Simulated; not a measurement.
# MoS2(101) (R3m bulk, slab 7 Å thick) with one Nb in place of Mo in a 2 × 1 cell: relaxation and tunnelling images, part 2 of 2

The task: relax MoS2(101) (R3m bulk, slab 7 Å thick) with one Nb in place of Mo in a 2 × 1 cell and compute the vacuum tail of its states by energy, as an STM tip samples it.

DFT PBE, scalar-relativistic, plane waves, PAW.

## 3. Densities by energy window

The windows are in eV from the zero of bias; a denser mesh resolves them.

File input.yaml:

```yaml
crystal:
  lattice:
    - [6.32600142, 0.0, 0.0]
    - [-1.58150036, 6.19103261, 0.0]
    - [0.0, 0.0, 26.5431912205]
  atoms:
    - { symbol: S, position: [0.07086688, 0.28346753, 0.3767444508], spin: -0.13 }
    - { symbol: S, position: [0.57086688, 0.28346753, 0.3767444508], spin: -0.12 }
    - { symbol: S, position: [0.45090917, 0.80363669, 0.3934330164], spin: -0.14 }
    - { symbol: S, position: [0.95090917, 0.80363669, 0.3934330164], spin: -0.15 }
    - { symbol: Mo, position: [0.2663137, 0.06525479, 0.4191140267] }
    - { symbol: Mo, position: [0.7663137, 0.06525479, 0.4191140267] }
    - { symbol: S, position: [0.33718058, 0.34872232, 0.4788152167] }
    - { symbol: S, position: [0.83718058, 0.34872232, 0.4788152167] }
    - { symbol: S, position: [0.2152657577, 0.8606339929, 0.4969722649] }
    - { symbol: S, position: [0.7148728661, 0.859431383, 0.4967216217] }
    - { symbol: Mo, position: [0.0310603429, 0.1276343772, 0.5239735413] }
    - { symbol: Mo, position: [0.5329151824, 0.1281000264, 0.523997129] }
    - { symbol: S, position: [0.1105840652, 0.4327470388, 0.5840994693] }
    - { symbol: S, position: [0.6060994355, 0.4332912316, 0.5841382937] }
    - { symbol: S, position: [0.4772707606, 0.9160882389, 0.6030502549] }
    - { symbol: S, position: [0.9809398977, 0.9157609135, 0.6031514926] }
    - { symbol: Mo, position: [0.2982074031, 0.192171442, 0.620289547], spin: 0.5 }
    - { symbol: Nb, position: [0.7985981122, 0.1942945199, 0.6223409304], spin: 0.13 }
basis:
  ecutwfc: 420.0
  fft_grid_basis: typed
kpoints:
  mp_grid: { grid: [10, 10, 1] }
hamiltonian:
  xc: pbe
  pseudopotentials: { kind: paw }
scf:
  occupations: { method: gaussian, width: 0.05 }
output:
  forces: true
  eigenvalues: true
  populations: true
  band_densities:
    - { e_range: [-2.0, -1.0] }
    - { e_range: [-1.0, -0.5] }
    - { e_range: [-0.5, -0.25] }
    - { e_range: [-0.25, 0.0] }
    - { e_range: [0.0, 0.25] }
    - { e_range: [0.25, 0.5] }
    - { e_range: [0.5, 1.0] }
    - { e_range: [1.0, 1.5] }
  band_residual_tolerance: 1.0e-05
  write_potential: true
  elf: true
  write_density: true
  volumetric_format: npy
efield:
  axis: 3
  dipole_correction: true
  ramp_width: 0.04
magnetization:
  spin_polarized: true
checkpoint:
  read: start.run
  write: ck
  compress: false
  write_wavefunctions: false
  write_every: 100000
```

On the command line:

```console
$ dft run input.yaml --threads 4 --pin off --max-ram 8847MiB --backend cpu --events-out ev --progress --plain --runs-dir out
```

Standard output:

```text
[... 1 line left out ...]
Warning: RAYON_NUM_THREADS=4 ignored (pool sized by the plan → 4); use --threads N
Engine: dft, aarch64-unknown-linux-gnu
Pseudopotentials: kind: paw
Pseudopotential: S, paw, valence charge 6, recommended cutoff 420 eV (normal), S.paw
Pseudopotential: Mo, paw, valence charge 14, recommended cutoff 420 eV (normal), Mo.paw
Pseudopotential: Nb, paw, valence charge 13, recommended cutoff 420 eV (normal), Nb.paw
Functional definition: PBE
  parameter kappa = 0.804
  parameter beta = 0.06672455060314922
  exchange = pbe_x(kappa = kappa, mu = beta*pi^2/3)
  correlation = pbe_c(beta = beta)
Crystal: 18 atoms, lattice volume = 1039.550 Å³
Basis set: ecut = 420 eV, 20349 PW (Γ), exchange–correlation on 90×90×360 points (8 copies of the dense FFT grid, shifted against one another)
Bands: 97, of which v1, the nominal top of the filled ones, is band 78 counted from 1 (77 counted from 0)
Symmetry: 1 space group operations
k-points: 52 of 100 (time reversal used)
Non-local potential: S, projectors of the file, l = 0: 2, l = 1: 2, l = 2: 2
Non-local potential: Mo, projectors of the file, l = 0: 3, l = 1: 2, l = 2: 2, l = 3: 1
Non-local potential: Nb, projectors of the file, l = 0: 3, l = 1: 2, l = 2: 2, l = 3: 1
PAW form: soft (Blöchl's): semilocal exchange-correlation on the pseudo side does not see the compensation charge
PAW one-centre angular grid: S, 110 points (default); XC on 64 Gauss nodes
PAW one-centre angular grid: Mo, 590 points (default); XC on 64 Gauss nodes
PAW one-centre angular grid: Nb, 590 points (default); XC on 64 Gauss nodes
Initial density: read from a saved state, or passed on in memory by an earlier SCF of this step, an earlier step, the calling program or the single point that the run made first
Starting moments: Σ|m| = 1.17 μB on 6 of 18 sites; this step starts from the density that it was given
Initial wavefunctions: pseudopotential atomic-orbital guess
Functional: x = pbe(κ = 0.804, μ = 0.2195149727645171), c = pbe(β = 0.06672455060314922)
iter 1 solved again at ethr=7.25e-6 eV; its pass at ethr=3.10e-3 eV (dr2=1.12e-2 eV) is discarded
SCF iter   1: F=—  HF=-40165.366200 eV  |F-HF|=—  |Δ(HF+E_count)|=         —  Δρ=4.58e-4 (↑4.58e-4 ↓2.15e-4)  dr2=8.73e-3  dr2_m=9.28e-4  M=0.561 μB ∫|m|=2.239 μB  β_m=1.20  ethr=7.25e-6  p=0.492 e·Å  D=8.56e-2 V/Å  ΔV_dip=-2.27 eV  dr2_dipole=3.05e-3  V_vac-E_F(+/−)=3.74/6.01 eV  ⟨swp⟩=3.5  Hψ=69735  notcnv=0
efield: sawtooth ramp at fractional position 0.9800 (handed on by an earlier solve), width 0.0400; the density the first Hamiltonian is built on has a dipole p = 0.492 e·Å; the dipole correction subtracts the counter field D = 8.56e-2 V/Å, which shifts the + side's vacuum level by -2.27 eV against the − side's; the planar-averaged density in the ramp window peaks in size at 5.2e-7 e/Å³
preconditioner: auto → LDOS  [metal: Δε(μ)=0.006 eV  Ē_g=7.175 eV  σ=0.050 eV  W_gap=0.07  n_scr=120 (ndim 8)  ℏωp=11.9 eV  f_vac=0.631  D(μ)=9.62/eV (n_scr^D=44)]
spin=Collinear: LDOS preconditioning applied to the charge; magnetization (m = ρ↑ − ρ↓) channel mixes plain (no charge-response kernel on spin).
SCF iter   2: F=—  HF=-40165.367628 eV  |F-HF|=—  |Δ(HF+E_count)|=   1.43e-3  Δρ=3.17e-4 (↑3.17e-4 ↓1.32e-4)  dr2=1.83e-2  dr2_m=1.34e-4  M=0.545 μB ∫|m|=2.162 μB  β_m=0.43  ethr=5.63e-6  p=0.493 e·Å  D=8.59e-2 V/Å  ΔV_dip=-2.28 eV  dr2_dipole=6.67e-3  V_vac-E_F(+/−)=3.74/6.02 eV  ⟨swp⟩=1.8  Hψ=10233  notcnv=0
density mixer auto → msr1: a metal under ldos (density of states about μ 0.99 of a free-electron gas's, 120 screened modes)
[... 9 lines left out ...]
SCF iter  12: F=—  HF=-40165.367180 eV  |F-HF|=—  |Δ(HF+E_count)|=   1.29e-8  Δρ=9.46e-7 (↑9.46e-7 ↓3.26e-7)  dr2=1.29e-8  dr2_m=3.63e-9  M=0.512 μB ∫|m|=2.179 μB  β_m=0.84  ethr=1.04e-11  p=0.501 e·Å  D=8.71e-2 V/Å  ΔV_dip=-2.31 eV  dr2_dipole=1.32e-10  V_vac-E_F(+/−)=3.71/6.02 eV  ⟨swp⟩=12.3  Hψ=69298  notcnv=0
SCF iter  13: F=—  HF=-40165.367180 eV  |F-HF|=—  |Δ(HF+E_count)|=   2.52e-9  Δρ=5.28e-7 (↑5.28e-7 ↓2.39e-7)  dr2=1.13e-8  dr2_m=6.32e-10  M=0.512 μB ∫|m|=2.179 μB  β_m=0.82  ethr=8.30e-12  p=0.501 e·Å  D=8.71e-2 V/Å  ΔV_dip=-2.31 eV  dr2_dipole=3.79e-10  V_vac-E_F(+/−)=3.71/6.02 eV  ⟨swp⟩=12.0  Hψ=67430  notcnv=0
SCF iter  14: F=-40165.367180 eV  HF=-40165.367180 eV  |F-HF|=3.00e-9  |Δ(HF+E_count)|=  2.91e-10  Δρ=1.91e-7 (↑1.91e-7 ↓1.90e-7)  dr2=1.54e-9  dr2_m=2.03e-10  M=0.512 μB ∫|m|=2.179 μB  ethr=7.31e-12  p=0.501 e·Å  D=8.71e-2 V/Å  ΔV_dip=-2.31 eV  dr2_dipole=1.38e-10  V_vac-E_F(+/−)=3.71/6.02 eV  ⟨swp⟩=11.0  Hψ=65278  notcnv=0
SCF 1 converged in 14 iterations: F = -40165.367180 eV  dr2 = 1.54e-9
WARN: The output density's exchange-correlation potential varies sharply where the density is thin. Do not read a vacuum level from v_tot or v_xc, or from such a field of the output density. On a cell that repeats whose density bears no net charge and no dipole along the vacuum's axis use v_es (v_loc + v_h of the components); under efield.dipole_correction with no amplitude use v_es + v_field, which holds any external_charges[].barrier, or the levels of the report's work_function block, which leave it out; under a non-zero efield.amplitude the vacuum is tilted and has no level; on a cell that repeats and bears such a dipole with no correction it is tilted too, and efield.dipole_correction with no amplitude gives each side of its ramp a level where efield: is served; in a cell that repeats whose density bears a net charge (total_charge, or a fill off its count) it is curved and has none; of a slab under crystal.periodic whose density bears no net charge use v_es, which has a level on each side, short of where the two are joined; of another it falls or rises all the way out and has none; of a slab beside external_charges read slab_vacuum_level instead, which it has where they leave it neutral. The grid or the basis barely resolves most such structure, and the values can differ between equally converged runs; as a rule a tighter scf.convergence.dr2_threshold does not remove it. Where the density itself ripples (under the LDA too) a higher basis.ecutwfc lessens it. The files hold the spikes' plane waves up to the density's cutoff. Files: v_tot_of_output_density and the like, and their columns of v_z.tsv (output.write_potential); v_xc_of_output_density and the like, and their columns of v_comp_z.tsv (output.write_potential_components). Measured: with its Gaussian average of σ = 0.25 Å subtracted twice, the exchange-correlation potential is over 0.1 eV at 570 of the grid points where the equally averaged density (valence and model cores) is under 1e-3 e/Å³, and 0.304 eV at the most among them, at an averaged density of 8.9e-4 e/Å³. The input density's (outcome.potential() and, of a run that writes arrays, v_tot and v_xc) is over 0.1 eV, so measured, at 546 points of its own thin density, 0.304 eV at the most. See output.write_potential in the manual, Limitations
SCF converged after 14 iterations
Magnetization: 0.5120 μB (77.7560 up, 77.2440 down)
Absolute magnetization: 2.1823 μB (∫|ρ↑−ρ↓|, with the PAW one-centre terms)
Spin contamination: 0.7020 ħ² per cell (⟨S²⟩ above its minimum at these occupations)
Per-site moments (μB) at R_I (Å): [(-0.11108370988940038, 0.9753702452930632), (-0.10640728984692226, 0.9753702452930628), (-0.12252087847239913, 0.9752098039994367), (-0.1273311034202814, 0.9752098039994366), (0.02784145277395048, 0.9752098039994367), (0.024009254425282903, 0.9752098039994366), (-0.007115107286446191, 0.9753702487455845), (-0.008492378708611461, 0.9753702487455845), (-0.007235174856942011, 0.9905492937668361), (-0.007754224761372138, 0.9903647432677031), (0.030517383088648254, 0.9903647432677031), (0.034234307148399305, 0.9911478858453009), (-0.005999064973238875, 0.9759584426210812), (-0.006907707544155201, 0.9763935866171353), (-0.002657915310296729, 0.9756163465905401), (-0.003354174779491613, 0.9761466244245691), (0.4443330618582033, 0.9756163465905401), (0.08753772454895074, 0.9898744716258836)]
Free energy (F): -40165.367180 eV
Harris-Foulkes:  -40165.367180 eV  (|F-HF|=3.00e-9)
Internal energy: -40165.354311 eV  (E = F + TS)
E sigma→0 (E₀):  -40165.360745 eV
Entropy (-TS):   -0.012869 eV (-0.715 meV/atom)
Fermi energy:    -0.045182 eV
Dipole field:    D = 0.087147 V/Å  (p = 0.500652 e·Å, saw-weighted, corrected)
Work function:   Φ+ = 3.7106 eV   Φ− = 6.0238 eV
Levels:          The Fermi level and band energies are counted from a zero that moves with the ramp; work functions are not
--- Per-component energies (eV) ---
  E_band       = -2545.510544
  E_kinetic    = 3880.045179
  E_local      = -131158.873963  (includes V_loc(G=0)·N_el)
  E_nonlocal   = 1176.150575
  E_hartree    = 63423.121698
  E_xc         = -2254.642384
  E_vxc        = -2402.182598  (∫ρ·V_xc dr)
  E_paw        = -26282.252205  (= ΣΔE_a)
  E_vpaw       = -884.905523  (= ΣTr[D̂ρ^β])
  E_aug_tail   = 0.000217  (compensation charges beyond the density's cutoff)
  E_efield     = 0.021815  (sawtooth field / dipole correction)
  E_vefield    = -1.987276  (∫n·V_field dr)
  E_ewald      = 51051.074757
  E_smearing   = -0.012869  (= −TS)
  E_closure    = 0.000000  (closes the sum)
  Σ components = -40165.367180   (vs F -40165.367180, Δ=0.00e0)
--- Forces (eV/Å), atoms counted from 1 ---
  atom   1  S     -0.00972450     0.23461681    -0.39407536
  atom   2  S      0.00987550     0.25444503    -0.39253604
  atom   3  S     -0.01184385    -0.34474858    -0.35829510
  atom   4  S      0.01341020    -0.34321353    -0.38969671
  atom   5  Mo     0.01825849    -0.33602507     0.35937527
  atom   6  Mo    -0.01629279    -0.30299834     0.34343592
  atom   7  S     -0.01259966     0.39382695     0.39988723
  atom   8  S      0.00958163     0.43130361     0.34618758
  atom   9  S     -0.00138309    -0.01927597     0.00772225
  atom  10  S     -0.00278845    -0.00770757     0.01575826
  atom  11  Mo    -0.02184806     0.00657366     0.04436992
  atom  12  Mo     0.02540966     0.01346934     0.04557911
  atom  13  S     -0.00738315     0.01016687    -0.00798778
  atom  14  S      0.00614737     0.00263603    -0.00778702
  atom  15  S      0.00740119    -0.00853104     0.02789586
  atom  16  S     -0.00438161    -0.00306668     0.02951204
  atom  17  Mo     0.00613505     0.00923519    -0.04325851
  atom  18  Nb    -0.00797580     0.00929011    -0.02609854
  max |Σ_I F_I| component: 1.16e-5 eV/Å
--- Band table (eV; the first three rows and the last of 104) ---
[... 4 lines left out ...]
--- Löwdin populations: 18 sites ---
  site symbol       q [e]    m [muB]
     0      S      6.1175    -0.1734
     1      S      6.1199    -0.1655
     2      S      6.1181    -0.1906
     3      S      6.1171    -0.1974
     4     Mo     13.5471     0.0498
     5     Mo     13.5475     0.0434
     6      S      6.0213    -0.0068
     7      S      6.0148    -0.0080
     8      S      6.0389    -0.0083
     9      S      6.0355    -0.0072
    10     Mo     13.6565     0.0427
    11     Mo     13.6567     0.0480
    12      S      6.1017    -0.0040
    13      S      6.1041    -0.0060
    14      S      6.1202     0.0016
    15      S      6.1271     0.0015
    16     Mo     13.7159     0.7983
    17     Nb     12.6383     0.2569
  spilling = 0.007753 (of n_electrons = 155.000000)
--- Band densities, each state counted as filled ---
  window                                       electrons  max residual (eV)  cut levels
  e_range: [-2, -1]                  6.660000 + 6.020000             4.8e-9           0
  e_range: [-1, -0.5]                2.090000 + 2.630000             6.5e-9           0
  e_range: [-0.5, -0.25]             1.350000 + 1.530000             6.6e-9           0
  e_range: [-0.25, 0]                1.920000 + 1.130000             9.5e-9           0
  e_range: [0, 0.25]                 1.830000 + 0.810000             4.5e-6           0
  e_range: [0.25, 0.5]               0.670000 + 1.360000             2.6e-6           0
  e_range: [0.5, 1]                  1.860000 + 2.080000             3.1e-6           0
  e_range: [1, 1.5]                  1.110000 + 1.400000             3.3e-6           0
```

It took 17 min on 4 threads of Arm Neoverse V1, shared host; peak memory 6.7 GiB.

From the log: work function 3.71 eV (top face), 6.02 eV (bottom face); dipole along +c 0.501 e·Å per cell.

band_densities.tsv:

```
# window	n_electrons_up	n_electrons_dn	max_residual_ev	n_cut_levels
# fermi_ev = -0.045182
# range_zeros_ev = -0.045182 -0.045182
# range_zeros_ev: from where a range's energies are measured, in spin up and in spin down where the run solves two channels
e_range_-2_-1	6.660000	6.020000	4.770e-9	0
e_range_-1_-0.5	2.090000	2.630000	6.524e-9	0
e_range_-0.5_-0.25	1.350000	1.530000	6.559e-9	0
e_range_-0.25_0	1.920000	1.130000	9.497e-9	0
e_range_0_0.25	1.830000	0.810000	4.525e-6	0
e_range_0.25_0.5	0.670000	1.360000	2.627e-6	0
e_range_0.5_1	1.860000	2.080000	3.120e-6	0
e_range_1_1.5	1.110000	1.400000	3.344e-6	0
```

## 4. Tersoff–Hamann images

Simulated STM (Tersoff–Hamann, s-wave tip, no tip–sample forces).

Images at several biases, each described by its contrast.

| bias | height (Å) | bright/dark | brightest over |
| --- | --- | --- | --- |
| −2.00 V | 2.5 | 29 | Nb dopant and top Mo atoms |
| −1.00 V | 2.5 | 26 | hollow sites and points between Mo and Nb atoms (bridge) |
| −0.50 V | 2.5 | 24 | bridge points between Mo atoms, hollow sites and points between Mo and Nb atoms (bridge) |
| −0.25 V | 2.5 | 25 | top Mo atoms |
| +0.25 V | 2.5 | 25 | top Mo atoms |
| +0.50 V | 2.5 | 21 | top Mo atoms |
| +1.00 V | 2.5 | 24 | Nb dopant |
| +1.50 V | 2.5 | 32 | Nb dopant |

The slab has states at the Fermi level, though not all of them need reach the top face. Its work function (top face) is 3.71 eV.

Constant-current image at a set point of 1.3 × 10⁻⁴ e/Å³, bias −0.25 V (filled states), over one surface cell. Columns run along a, rows up along b; exposed atoms at Nb (0.80, 0.19), Mo (0.30, 0.19), S (0.98, 0.92), S (0.48, 0.92), S (0.61, 0.43), S (0.11, 0.43), Mo (0.53, 0.13), Mo (0.03, 0.13).

Ten even steps from ' ' (0.06 Å) to '@' (1.87 Å):
```
######%%%%%%%%%%%%%%########################
**********####**************++++++++++******
==++++++++++++++++++========--------========
--==================------::::::::::::------
::::::::::--::::::::::....            ......
........::::::::::::::::....              ..
::::------------====------------::::::::::::
====++++++++++++++++++++++++++++++==========
**********##################****************
############################################
%%%%%%%%%%%%%%%%%%%%%%%%%%%%%%%%%%%%%%%%%%%%
@@@@@@@@@@@@@@@@@@@@@@@@@@@@@@@@@@@@@@@@@@@@
@@@@@@@@@@@@@@@@@@@@@@@@@@@@@@@@@@@@@@@@@@@@
@@@@@@@@@@@@@@@@@@@@@@@@@@@@@@@@@@@@@@@@@@@@
@@@@@@@@@@@@@@@@@@@@@@@@@@@@@@@@@@@@@@@@@@@@
@@@@@@@@@@@@@@@@@@@@@@@@@@@@@@@@@@@@@@@@@@@@
@@@@@@@@@@@@@@@@@@@@@@@@@@@@%%%%%%%%%%%%%%%%
%%%%%%%%%%%%%%%%%%%%%%%%%%%%%%##########%%%%
```

The brightest spots lie over bridge points between Mo atoms; the darkest points are over hollow sites. The corrugation is 1.9 Å at a mean tip height of 3.3 Å.

Constant-current image at a set point of 2.6 × 10⁻⁵ e/Å³, bias +0.25 V (empty states), over one surface cell. Columns run along a, rows up along b; exposed atoms at Nb (0.80, 0.19), Mo (0.30, 0.19), S (0.98, 0.92), S (0.48, 0.92), S (0.61, 0.43), S (0.11, 0.43), Mo (0.53, 0.13), Mo (0.03, 0.13).

Values in pm, 9 rows by 11 columns:
```
69.23 73.55 75.94 75.69 72.82 68.10 63.03 59.45 58.81 61.32 65.88
37.07 41.56 43.66 42.68 38.89 33.42 28.16 25.01 25.06 28.21 33.37
11.86 16.01 18.05 17.45 14.50 10.24  5.99  3.13  2.55  4.62  8.72
14.84 18.44 21.70 23.76 24.09 22.51 19.41 15.71 12.67 11.60 12.92
49.94 53.78 57.27 59.44 59.75 58.05 54.74 50.77 47.55 46.40 47.85
72.14 75.95 79.12 80.84 80.68 78.60 75.14 71.28 68.43 67.87 69.85
89.24 93.01 95.86 97.03 96.23 93.63 89.87 86.12 83.84 84.10 86.75
91.95 95.84 98.45 99.14 97.67 94.39 90.18 86.47 84.76 85.86 89.20
84.64 88.71 91.22 91.48 89.38 85.44 80.83 77.14 75.92 77.71 81.63
```

The brightest spots lie over the top Mo atoms; the darkest points are over bridge points between S atoms. The corrugation is 100 pm at a mean tip height of 4.4 Å.

## 5. Decay, spin and depth

Decay of the current with height.

Near 4 Å the plane average falls as exp(−1.95 z/Å), a factor of 7 per ångström, which gives an apparent barrier of 3.6 eV (0.952 eV Å² times the slope squared). The vacuum level lies 3.71 eV above zero bias. 

Spin polarisation of the tunnelling density.

At −1.00 V the plane average is +79 %, from +73 % over the Mo atoms about 2.6 Å below the slab's top atoms to +91 % over hollow sites. The cell's net moment is 0.5 μB; the highest magnetic atoms carry +0.4 μB (Mo, 0.1 Å below the top).

Shares of each window's states by atomic plane (%), top plane first:

```csv
window (eV),states,1 NbMoS4,2 Mo2,3 S4,4 Mo2,5 S4
-2 to -1,12.68,25,16,17,16,26
-1 to -0.5,4.72,25,15,14,22,23
-0.5 to -0.25,2.88,35,10,8,16,31
-0.25 to +0,3.05,38,11,8,15,28
+0 to +0.25,2.64,48,13,8,13,18
+0.25 to +0.5,2.03,56,12,9,11,12
+0.5 to +1,3.94,67,9,6,9,9
+1 to +1.5,2.51,50,14,10,15,11
```

## 6. Summary of results

The summary covers parts 1 to 2.

| quantity | value |
| --- | --- |
| work function, top face | 3.71 eV |
| gap of the slab on its mesh | none (metal) |
| moment | 0.51 μB/cell |
| corrugation at −0.25 V, tip 3.3 Å up | 1.9 Å |
| corrugation at +0.25 V, tip 4.4 Å up | 100 pm |

What this shows: At −0.25 V the brightest spots lie over bridge points between Mo atoms; the darkest points are over hollow sites. A real tip's own states and forces would change the contrast.
